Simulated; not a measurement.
Program: an electronic-structure code.

Input file:

```yaml
crystal:
  lattice:
    - [2.155, 5.8525, 4.318]
    - [2.155, -5.8525, 4.318]
    - [8.62, 0.0, 0.0]
  atoms:
    - { symbol: Sn, position: [0.71267682, 0.49488631, 0.24723384] }
    - { symbol: Sn, position: [0.76197803, 1.01759771, 0.04542053] }
    - { symbol: Se, position: [0.94824953, 0.26214172, 0.19196294] }
    - { symbol: Se, position: [0.49446056, 0.21182889, 0.06709655] }
    - { symbol: Sn, position: [0.76734227, 0.498272, 0.682695] }
    - { symbol: Sn, position: [0.760964, 1.01352701, 0.54538011] }
    - { symbol: Se, position: [0.96322911, 0.24089495, 0.69012335] }
    - { symbol: Se, position: [0.49115389, 0.20500909, 0.57208364] }
    - { symbol: Sn, position: [0.27693714, 0.00735659, 0.41457497] }
    - { symbol: Sn, position: [0.2470748, 0.50622061, 0.28856317] }
    - { symbol: Se, position: [0.47240329, 0.74464899, 0.42884241] }
    - { symbol: Se, position: [-0.00738474, 0.71177874, 0.32743408] }
    - { symbol: Sn, position: [0.25540595, -0.00133289, 0.94497355] }
    - { symbol: Sn, position: [0.30138933, 0.51810577, 0.77313954] }
    - { symbol: Se, position: [0.46249877, 0.74852266, 0.93995197] }
    - { symbol: Se, position: [0.00663392, 0.6990753, 0.81384742] }
    - { symbol: H, position: [0.95305962, 0.51464393, 0.97261154] }
total_charge: 1
basis:
  ecutwfc: 420.0
kpoints:
  mp_grid: { grid: [2, 2, 2] }
hamiltonian:
  xc: lda
scf:
  occupations: { method: gaussian, width: 0.05 }
  lower_state_search: "off"
  max_iter: 3
neb:
  images: 1
  f_tol: 0.05
  max_iterations: 8
  order_check: false
  final_atoms:
    - { symbol: Sn, position: [0.77690536, 0.52533103, 0.19493988] }
    - { symbol: Sn, position: [0.75679501, 0.99409663, 0.02462182] }
    - { symbol: Se, position: [0.98544966, 0.27604021, 0.20204692] }
    - { symbol: Se, position: [0.52149979, 0.22807103, 0.09785378] }
    - { symbol: Sn, position: [0.76218406, 0.49834157, 0.67008403] }
    - { symbol: Sn, position: [0.74704356, 1.00469133, 0.53999158] }
    - { symbol: Se, position: [0.98686349, 0.26544706, 0.69693467] }
    - { symbol: Se, position: [0.51777633, 0.23434533, 0.5748024] }
    - { symbol: Sn, position: [0.22835899, -0.02034512, 0.46547342] }
    - { symbol: Sn, position: [0.25489223, 0.50434091, 0.29612946] }
    - { symbol: Se, position: [0.47574928, 0.76552248, 0.45723126] }
    - { symbol: Se, position: [0.01772838, 0.73222124, 0.33268344] }
    - { symbol: Sn, position: [0.25788807, -0.00798138, 0.92275303] }
    - { symbol: Sn, position: [0.24648659, 0.49896281, 0.79884588] }
    - { symbol: Se, position: [0.48581447, 0.76475253, 0.94598346] }
    - { symbol: Se, position: [0.01897489, 0.73674196, 0.83058648] }
    - { symbol: H, position: [0.59466392, 0.16458861, 1.24454482] }
```

Run as:

```bash
$ dft run input.yaml --threads 4 --pin off --max-ram 10240MiB --backend cpu --events-out ev --progress --plain --runs-dir out
```

Task: Does this input run?

Result: The run did not converge.

```
[...]
Error: did not converge after 3 iterations: dr2 = 1.09e-2 (threshold 1.00e-7), under the density mixer `msr1`, which `scf.mixing.algorithm: auto` chose by the deck's other keys (type `scf.mixing.algorithm: msr1` to keep it); raise `scf.max_iter`, which need not help a stalled SCF, or adjust the mixing (`scf.mixing`) or, under a smearing, its width (`scf.occupations.width`, in either direction: another width is another result) — the other mixer that `auto` picks from is left to try …
```

Timing: the run behind this (17 atoms in its input, 3 SCF iterations) lasted 3.4 s of wall time on 4 threads of Intel Xeon Platinum 8488C (Sapphire Rapids), with a peak memory of 1.6 GiB. The host was shared with other jobs. The program was a development build.
